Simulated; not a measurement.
# CH₇GaSiZn: a spread of methods and bases

How do the results and run time of CH₇GaSiZn respond when the settings are drawn wide?

Computed with an electronic-structure code, Gaussian basis. Level: the settings change from run to run.

## Step 1: The molecule

The structure was relaxed beforehand with PBE0-D4 in a triple-zeta def2 set.

SMILES `[SiH3][CH2][Zn][GaH2]`, 11 atoms, charge 0, spin multiplicity 1.

Atoms are counted from 1 here; the program's logs count them from 0.

Bond lengths: Si1–C2 1.855 Å, Si1–H5 1.492 Å, Si1–H6 1.492 Å, Si1–H7 1.492 Å, C2–Zn3 1.967 Å, C2–H8 1.096 Å, C2–H9 1.096 Å, Zn3–Ga4 2.446 Å, Ga4–H10 1.582 Å, Ga4–H11 1.582 Å. Angles: C2–Si1–H5 110.6°, C2–Si1–H6 114.0°, C2–Si1–H7 110.5°, H5–Si1–H6 107.2°, H5–Si1–H7 107.1°, H6–Si1–H7 107.2°, Si1–C2–Zn3 112.7°, Si1–C2–H8 110.0°, Si1–C2–H9 110.0°, Zn3–C2–H8 108.3°, Zn3–C2–H9 108.2°, H8–C2–H9 107.6°, C2–Zn3–Ga4 179.9°, Zn3–Ga4–H10 122.9°, Zn3–Ga4–H11 122.8°, H10–Ga4–H11 114.3°.

## Step 2: r2SCAN0/def2-TZVPP

Set apart from the defaults: charge +1, multiplicity 2, atoms shaken by 0.03 Å, a grid of angular degree 47, D4 dispersion.

The input, in.yaml:

```yaml
crystal:
  periodic: [false, false, false]
  atoms:
    - {symbol: Si, position_ang: [-1.276476, 1.371605, 1.041572]}
    - {symbol: C, position_ang: [-0.168925, -0.098779, 1.239188]}
    - {symbol: Zn, position_ang: [0.665332, -0.749102, -0.297635]}
    - {symbol: Ga, position_ang: [1.672099, -1.521248, -2.395178]}
    - {symbol: H, position_ang: [-2.399064, 1.013917, 0.114318]}
    - {symbol: H, position_ang: [-1.916810, 1.836307, 2.364718]}
    - {symbol: H, position_ang: [-0.533868, 2.502185, 0.421589]}
    - {symbol: H, position_ang: [0.642590, 0.122773, 2.043197]}
    - {symbol: H, position_ang: [-0.760277, -0.933389, 1.738330]}
    - {symbol: H, position_ang: [3.106517, -0.968052, -2.933291]}
    - {symbol: H, position_ang: [1.005873, -2.653221, -3.297557]}
basis:
  gaussian: {orbitals: def2-TZVPP, final_grid: {core_spheres: 20, valence_spheres: 16, degree: 47}}
total_charge: 1
magnetization: {spin_polarized: true, initial_magnetization: 1}
hamiltonian: {xc: {name: r2SCAN0}, dispersion: d4}
```

Command:

```
dft run in.yaml --threads 2 --pin off --events-out ev --progress --plain --max-ram 22528MiB --backend cuda --devices 0, --max-vram 18GiB
```

Output:

```text
Functional definition: r2SCAN0
  name "r2SCAN0"
  cite "Bursch, Neugebauer, Ehlert & Grimme, J. Chem. Phys. 156, 134105 (2022) doi:10.1063/5.0086040"
  cite "Furness, Kaplan, Ning, Perdew & Sun, J. Phys. Chem. Lett. 11, 8208 (2020) doi:10.1021/acs.jpclett.0c02405"
  cite "Furness, Kaplan, Ning, Perdew & Sun, J. Phys. Chem. Lett. 11, 9248 (2020) doi:10.1021/acs.jpclett.0c03077"
  parent r2scan
  parameter a = 0.25
  parameter k0 = 0.174
  parameter k1 = 0.065
  parameter a1 = 4.9479
  exchange = (1 - a)*r2scan_x(k0 = k0, k1 = k1, a1 = a1) + a*exact_x
  correlation = r2scan_c
1881 factors; their error is unknown
mean field evaluation 1: about -109800.6831 eV, gradient 5.4e1 eV
mean field evaluation 2: about -109716.3967 eV, gradient 1.1e2 eV
mean field evaluation 4: about -109813.4941 eV, gradient 1.3e1 eV
mean field evaluation 8: about -109813.7717 eV, gradient 6.3e-1 eV
mean field evaluation 16: about -109814.0531 eV, gradient 1.4e-3 eV
mean field -109814.05312085 eV, -4035.5920175527 hartree, gradient 8.8e-5 eV, S^2 0.766428; 0 other end points of the search recorded, 0 dependent functions left out
reference -109814.05313796 eV, -4035.5920181815 hartree; 44, 43 occupied and 239, 240 virtual orbitals, 1881 factors
Total energy: -109814.11239153 eV, -4035.5941957098 hartree
```

It took 7 s on 1 × H100 (card shared with other runs) with 2 threads of AMD EPYC 7R13, shared host; peak host memory 1 GiB.

⟨S²⟩ 0.766.

## Step 3: B3LYP5/def2-mTZVP

Options: multiplicity 3, the search for lower states set to off.

The input, in.yaml:

```yaml
crystal:
  periodic: [false, false, false]
  atoms:
    - {symbol: Si, position_ang: [-1.285438, 1.363725, 1.057931]}
    - {symbol: C, position_ang: [-0.176692, -0.100155, 1.323667]}
    - {symbol: Zn, position_ang: [0.652915, -0.737379, -0.342471]}
    - {symbol: Ga, position_ang: [1.680873, -1.530862, -2.414810]}
    - {symbol: H, position_ang: [-2.375433, 1.027778, 0.096170]}
    - {symbol: H, position_ang: [-1.936318, 1.866785, 2.302637]}
    - {symbol: H, position_ang: [-0.519144, 2.501159, 0.470757]}
    - {symbol: H, position_ang: [0.621612, 0.158503, 2.028027]}
    - {symbol: H, position_ang: [-0.747374, -0.927333, 1.760042]}
    - {symbol: H, position_ang: [3.054778, -0.968969, -2.961881]}
    - {symbol: H, position_ang: [1.030211, -2.653253, -3.320070]}
basis:
  gaussian: {orbitals: def2-mTZVP}
magnetization: {spin_polarized: true, initial_magnetization: 2}
hamiltonian: {xc: {name: B3LYP5}}
scf: {lower_state_search: off}
output: {forces: true}
```

Command:

```
dft run in.yaml --threads 2 --pin off --events-out ev --progress --plain --max-ram 22528MiB --backend cpu
```

Output (excerpt; [...] marks lines left out):

```text
Functional definition: B3LYP5
  name "B3LYP5"
  cite "Stephens, Devlin, Chabalowski & Frisch, J. Phys. Chem. 98, 11623 (1994) doi:10.1021/j100096a001"
  cite "Becke, Phys. Rev. A 38, 3098 (1988) doi:10.1103/PhysRevA.38.3098"
  cite "Lee, Yang & Parr, Phys. Rev. B 37, 785 (1988) doi:10.1103/PhysRevB.37.785"
  cite "Vosko, Wilk & Nusair, Can. J. Phys. 58, 1200 (1980) doi:10.1139/p80-159"
[...]
1305 factors; integrals over basis functions are off by at most 1.0e-3 eV
[...]
mean field -109817.91805838 eV, -4035.7340513869 hartree, gradient 3.0e-6 eV, S^2 2.004580; 0 other end points of the search recorded, 0 dependent functions left out
[...]
reference -109817.91837747 eV, -4035.7340631134 hartree; 45, 43 occupied and 86, 88 virtual orbitals, 1305 factors
Total energy: -109817.91837747 eV, -4035.7340631134 hartree
[...]
Atom 2 at     0.652915    -0.737379    -0.342471 Å, force     0.210868    -0.183474    -0.329348 eV/Å
Atom 3 at     1.680873    -1.530862    -2.414810 Å, force     0.446232    -0.337655    -0.930134 eV/Å
Atom 4 at    -2.375433     1.027778     0.096170 Å, force     0.081322    -0.017613     0.099359 eV/Å
Atom 5 at    -1.936318     1.866785     2.302637 Å, force     0.107102    -0.142878     0.041544 eV/Å
Atom 6 at    -0.519144     2.501159     0.470757 Å, force    -0.021913    -0.100289     0.076886 eV/Å
Atom 7 at     0.621612     0.158503     2.028027 Å, force     0.089483    -0.185272    -0.155076 eV/Å
Atom 8 at    -0.747374    -0.927333     1.760042 Å, force     0.192489    -0.102203    -0.135158 eV/Å
Atom 9 at     3.054778    -0.968969    -2.961881 Å, force     0.019634     0.393296     0.527994 eV/Å
Atom 10 at     1.030211    -2.653253    -3.320070 Å, force    -0.491882    -0.031463     0.437047 eV/Å
Dipole moment:    -0.230953     0.119684     0.703526 e Å
Checks for a lower state left out: stability, starts, cluster_reference, orbital_swaps, neighbouring_geometries, increment
```

It took 5.5 s on 2 threads of AMD EPYC 7R13, shared host.

Largest force 1.085 eV/Å, dipole 3.60 D, ⟨S²⟩ 2.005.

## Step 4: PBE/cc-pVTZ

in.yaml, as its differences from that of step 3:

```diff
@@ -15,6 +15,4 @@
 basis:
-  gaussian: {orbitals: def2-mTZVP}
-magnetization: {spin_polarized: true, initial_magnetization: 2}
-hamiltonian: {xc: {name: B3LYP5}}
-scf: {lower_state_search: off}
+  gaussian: {orbitals: cc-pVTZ}
+hamiltonian: {xc: {name: PBE}}
 output: {forces: true}
```

Command:

```
dft run in.yaml --threads 2 --pin off --events-out ev --progress --plain --max-ram 22528MiB --backend cuda --devices 0, --max-vram 18GiB
```

Output (excerpt; [...] marks lines left out):

```text
Functional definition: PBE
  name "PBE"
  cite "Perdew, Burke & Ernzerhof, Phys. Rev. Lett. 77, 3865 (1996) doi:10.1103/PhysRevLett.77.3865"
  parent pbe
[...]
1732 factors; their error is unknown
[...]
mean field -109807.79481365 eV, -4035.3620290050 hartree, gradient 4.2e-5 eV, S^2 0.000000; 0 other end points of the search recorded, 0 dependent functions left out
[...]
reference -109807.79487374 eV, -4035.3620312134 hartree; 44, 44 occupied and 229, 229 virtual orbitals, 1732 factors
Total energy: -109807.79487374 eV, -4035.3620312134 hartree
Atom 0 at    -1.285438     1.363725     1.057931 Å, force    -0.089203     0.123479    -0.043684 eV/Å
Atom 1 at    -0.176692    -0.100155     1.323667 Å, force     0.147314    -0.164378    -0.082691 eV/Å
Atom 2 at     0.652915    -0.737379    -0.342471 Å, force     0.028146    -0.025261    -0.044400 eV/Å
Atom 3 at     1.680873    -1.530862    -2.414810 Å, force    -0.034744     0.029471     0.063970 eV/Å
Atom 4 at    -2.375433     1.027778     0.096170 Å, force    -0.148978    -0.032354    -0.121205 eV/Å
Atom 5 at    -1.936318     1.866785     2.302637 Å, force    -0.091158     0.071364     0.172164 eV/Å
Atom 6 at    -0.519144     2.501159     0.470757 Å, force     0.089275     0.156577    -0.073505 eV/Å
Atom 7 at     0.621612     0.158503     2.028027 Å, force     0.147542     0.034978     0.132051 eV/Å
Atom 8 at    -0.747374    -0.927333     1.760042 Å, force    -0.094289    -0.156605     0.085193 eV/Å
Atom 9 at     3.054778    -0.968969    -2.961881 Å, force     0.090538     0.037494    -0.031877 eV/Å
Atom 10 at     1.030211    -2.653253    -3.320070 Å, force    -0.044443    -0.074764    -0.056016 eV/Å
Dipole moment:     0.107583    -0.169498     0.141478 e Å
```

Wall time 2.9 s (1 × H100 (card shared with other runs) with 2 threads of AMD EPYC 7R13, shared host); peak host memory 0.85 GiB.

Largest force 0.236 eV/Å, dipole 1.18 D.

## Step 5: revPBE/ANO-RCC-VTZP

Set apart from the defaults: charge +1, multiplicity 2, finite nuclei, D4 dispersion.

in.yaml, as its differences from that of step 4:

```diff
@@ -15,4 +15,6 @@
 basis:
-  gaussian: {orbitals: cc-pVTZ}
-hamiltonian: {xc: {name: PBE}}
+  gaussian: {orbitals: ANO-RCC-VTZP, nuclear_model: gaussian}
+total_charge: 1
+magnetization: {spin_polarized: true, initial_magnetization: 1}
+hamiltonian: {xc: {name: revPBE}, dispersion: d4}
 output: {forces: true}
```

Command:

```
dft run in.yaml --threads 2 --pin off --events-out ev --progress --plain --max-ram 22528MiB --backend cpu
```

Output (excerpt; [...] marks lines left out):

```text
Functional definition: revPBE
  name "revPBE"
  cite "Zhang & Yang, Phys. Rev. Lett. 80, 890 (1998) doi:10.1103/PhysRevLett.80.890"
  cite "Perdew, Burke & Ernzerhof, Phys. Rev. Lett. 77, 3865 (1996) doi:10.1103/PhysRevLett.77.3865"
[...]
1951 factors; their error is unknown
[...]
mean field -110795.82274526 eV, -4071.6713857825 hartree, gradient 1.4e-5 eV, S^2 0.753706; 3 other end points of the search recorded, 0 dependent functions left out
[...]
reference -110795.82284558 eV, -4071.6713894692 hartree; 44, 43 occupied and 220, 221 virtual orbitals, 1951 factors
Total energy: -110796.35400616 eV, -4071.6909092605 hartree
Relativity: scalar
Atom 0 at    -1.285438     1.363725     1.057931 Å, force    -0.605360     1.027770    -1.035191 eV/Å
Atom 1 at    -0.176692    -0.100155     1.323667 Å, force    -0.238205     0.025703     1.102316 eV/Å
Atom 2 at     0.652915    -0.737379    -0.342471 Å, force    -0.148010     0.119681     0.281846 eV/Å
Atom 3 at     1.680873    -1.530862    -2.414810 Å, force     0.737184    -0.577602    -1.454024 eV/Å
Atom 4 at    -2.375433     1.027778     0.096170 Å, force    -0.009024    -0.142866    -0.006751 eV/Å
Atom 5 at    -1.936318     1.866785     2.302637 Å, force     0.107717    -0.236592     0.392170 eV/Å
Atom 6 at    -0.519144     2.501159     0.470757 Å, force     0.138473    -0.026541     0.022420 eV/Å
Atom 7 at     0.621612     0.158503     2.028027 Å, force     0.448997    -0.136020    -0.108786 eV/Å
Atom 8 at    -0.747374    -0.927333     1.760042 Å, force     0.064621    -0.440264    -0.183063 eV/Å
Atom 9 at     3.054778    -0.968969    -2.961881 Å, force    -0.114721     0.304455     0.518313 eV/Å
Atom 10 at     1.030211    -2.653253    -3.320070 Å, force    -0.381670     0.082276     0.470751 eV/Å
Dipole moment:     0.055600    -0.121710     0.209578 e Å
```

Wall time 34 s (2 threads of AMD EPYC 7R13, shared host); peak memory 1 GiB.

Largest force 1.730 eV/Å, ⟨S²⟩ 0.754.

(Continued in part 2 of 2.)
